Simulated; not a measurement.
# Ionisation of Sc⁺: one atom, several choices of exchange strength α

How much does the choice of exchange strength α matter for taking an electron from Sc⁺? Both Sc⁺ ([Ar] 3d1 4s1) and Sc²⁺ ([Ar] 3d1) are run for each choice.

The numbers are computed with a radial shooting solver on a logarithmic mesh, Libxc functionals (scalar-relativistic Kohn-Sham, spin-unpolarised, spherical densities, point nucleus), except any that are marked as measured or tabulated.

**1. What is computed**

| Quantity | Value |
| --- | --- |
| element | scandium (Z = 21) |
| charge | +1 |
| electrons | 20 |
| configuration | [Ar] 3d1 4s1 |
| ion | Sc²⁺, [Ar] 3d1 |
| choices | α = 0.576; α = 0.647; α = 0.667; α = 0.699; α = 0.755; α = 0.923 |

The outer shells:

Sc⁺
```
[Ar] core
3d [↑ ][  ][  ][  ][  ]
4s [↑ ]
```

Sc²⁺
```
[Ar] core
3d [↑ ][  ][  ][  ][  ]
```

**2. α = 0.576: Sc⁺**

Input:

```text
Z 21
configuration [Ar] 3d1 4s1
relativity scalar-relativistic
functional xalpha 0.576
spin unpolarised
nucleus point
c 137.035999084
```

**3. α = 0.576: Sc²⁺**

Input:

```text
Z 21
configuration [Ar] 3d1
relativity scalar-relativistic
functional xalpha 0.576
spin unpolarised
nucleus point
c 137.035999084
```

**4. α = 0.647: Sc⁺**

Input:

```text
Z 21
configuration [Ar] 3d1 4s1
relativity scalar-relativistic
functional xalpha 0.647
spin unpolarised
nucleus point
c 137.035999084
```

**5. α = 0.647: Sc²⁺**

Input:

```text
Z 21
configuration [Ar] 3d1
relativity scalar-relativistic
functional xalpha 0.647
spin unpolarised
nucleus point
c 137.035999084
```

**6. α = 0.667: Sc⁺**

Input:

```text
Z 21
configuration [Ar] 3d1 4s1
relativity scalar-relativistic
functional xalpha 0.667
spin unpolarised
nucleus point
c 137.035999084
```

**7. α = 0.667: Sc²⁺**

Input:

```text
Z 21
configuration [Ar] 3d1
relativity scalar-relativistic
functional xalpha 0.667
spin unpolarised
nucleus point
c 137.035999084
```

**8. α = 0.699: Sc⁺**

Input:

```text
Z 21
configuration [Ar] 3d1 4s1
relativity scalar-relativistic
functional xalpha 0.699
spin unpolarised
nucleus point
c 137.035999084
```

**9. α = 0.699: Sc²⁺**

Input:

```text
Z 21
configuration [Ar] 3d1
relativity scalar-relativistic
functional xalpha 0.699
spin unpolarised
nucleus point
c 137.035999084
```

**10. α = 0.755: Sc⁺**

Input:

```text
Z 21
configuration [Ar] 3d1 4s1
relativity scalar-relativistic
functional xalpha 0.755
spin unpolarised
nucleus point
c 137.035999084
```

**11. α = 0.755: Sc²⁺**

Input:

```text
Z 21
configuration [Ar] 3d1
relativity scalar-relativistic
functional xalpha 0.755
spin unpolarised
nucleus point
c 137.035999084
```

**12. α = 0.923: Sc⁺**

Input:

```text
Z 21
configuration [Ar] 3d1 4s1
relativity scalar-relativistic
functional xalpha 0.923
spin unpolarised
nucleus point
c 137.035999084
```

**13. α = 0.923: Sc²⁺**

Input:

```text
Z 21
configuration [Ar] 3d1
relativity scalar-relativistic
functional xalpha 0.923
spin unpolarised
nucleus point
c 137.035999084
```

Q: Predict the outcome of this session. Wanted: for each run, exchange strength α; E(Sc⁺); Δ-SCF; −ε(HOMO); <r> HOMO; error.

As calculated:

| exchange strength α | E(Sc⁺) (hartree) | Δ-SCF (eV) | −ε(HOMO) (eV) | <r> HOMO (bohr) | error (eV) |
| --- | --- | --- | --- | --- | --- |
| α = 0.576 | -755.63664 | 11.575 | 7.810 | 1.842 | -1.22 |
| α = 0.647 | -759.38013 | 11.954 | 8.680 | 1.762 | -0.85 |
| α = 0.667 | -760.43756 | 12.062 | 8.935 | 1.741 | -0.74 |
| α = 0.699 | -762.13210 | 12.236 | 9.217 | 3.374 | -0.56 |
| α = 0.755 | -765.10543 | 12.545 | 9.531 | 3.331 | -0.26 |
| α = 0.923 | -774.08534 | 13.497 | 10.511 | 3.209 | +0.70 |

In words: The NIST Atomic Spectra Database lists 12.800 eV (measured). The smallest miss is that of α = 0.755 (-0.26 eV), the largest that of α = 0.576 (-1.22 eV). The ionisation energies span 1.92 eV, the total energies of Sc⁺ 502 eV: most of the change in the total cancels in the difference. α = 2/3 is LDA exchange; there is no correlation term. The tabulated value is met near α = 0.80. Spin polarisation and multiplet splitting are left out, so open shells lie too high by an amount that depends on their filling. The highest level changes shell from one choice to another, so −ε(HOMO) and Δ-SCF need not concern the same electron.

**Sources of the measured values.**

From NIST Atomic Spectra Database: ionisation energy of Sc⁺ 12.7998 eV.

Timing: 12 timed runs behind this took 0.06 to 0.08 s of wall time each (median 0.07 s), on one thread (processor not recorded).
